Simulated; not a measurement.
Program: an electronic-structure code.

Input file:

```yaml
accuracy: low
crystal:
  lattice:
    - [5.8193874673, 0.1174814066, -0.0067663917]
    - [0.2825599453, 6.0165592905, -0.0214214419]
    - [1.5961942856, 1.4823234218, 6.2174615573]
  atoms:
    - { symbol: Li, position: [0.78401477, 0.83810771, 0.68225856] }
    - { symbol: Li, position: [0.07014201, 0.67829552, 0.36045384] }
    - { symbol: Li, position: [0.48783476, 0.59214836, -0.05112856] }
    - { symbol: Li, position: [0.88087915, 0.36662175, 0.65037423] }
    - { symbol: Li, position: [0.2337729, 0.26540771, 0.30997239] }
    - { symbol: Li, position: [0.54648866, 0.06420438, -0.06144245] }
    - { symbol: Li, position: [0.66205033, 0.20342432, 0.3175442] }
    - { symbol: Mn, position: [1.01471113, -0.00641548, 1.00271521], spin: 3.5 }
    - { symbol: Mn, position: [0.64483477, 0.69037745, 0.32553635], spin: 3.5 }
    - { symbol: Mn, position: [0.33077437, 0.84195564, 0.66947935], spin: 3.5 }
    - { symbol: Mn, position: [1.0089493, 0.48340362, 0.00072393], spin: 3.5 }
    - { symbol: Co, position: [0.3729707, 0.32173652, 0.63920847], spin: 1.8 }
    - { symbol: O, position: [0.11132612, 0.09014032, 0.69182587] }
    - { symbol: O, position: [0.38516711, 0.91241874, 0.32792517] }
    - { symbol: O, position: [0.77156526, 0.73291486, -0.00826867] }
    - { symbol: O, position: [0.08720974, 0.59857506, 0.70865152] }
    - { symbol: O, position: [0.43339372, 0.43597435, 0.35894005] }
    - { symbol: O, position: [0.78782446, 0.29667621, 0.9612758] }
    - { symbol: O, position: [0.57890927, 0.58786494, 0.63166403] }
    - { symbol: O, position: [0.89411312, 0.43483658, 0.3353505] }
    - { symbol: O, position: [0.1876821, 0.24191558, 0.00655373] }
    - { symbol: O, position: [0.5493472, 0.04495884, 0.63996579] }
    - { symbol: O, position: [0.85270785, 0.91261786, 0.29878842] }
    - { symbol: O, position: [0.24172375, 0.74897917, 0.98918124] }
magnetization:
  spin_polarized: true
basis:
  ecutwfc: 420.0
kpoints:
  mp_grid: { grid: [2, 2, 2] }
hamiltonian:
  xc: pbe
scf:
  occupations: { method: fermi_dirac, width: 0.05 }
  lower_state_search: "off"
  max_iter: 73
md:
  timestep: 1
  n_steps: 25
  ensemble: nvt_langevin
  temperature: 2400.0
  initial_velocities: maxwell_boltzmann
  seed: 865565
  friction: 0.01
  pressure: 1.0
```

Run as:

```bash
$ dft run input.yaml --threads 2 --pin off --max-ram 5120MiB --backend cpu --events-out ev --progress --plain --runs-dir out
```

Q: What does the program answer?

A: The program refused the input.

```
Error: invalid value for `md.pressure`: only applies to ensemble: npt_langevin — drop it or switch ensemble
```

Time and hardware: the PBE dynamics run behind this (24 atoms in its input) lasted 0.03 s of wall time on 2 threads of Intel Xeon Platinum 8259CL (Skylake/Cascade Lake), with a peak memory of 0.069 GiB. The host was shared, and the program was a development build.
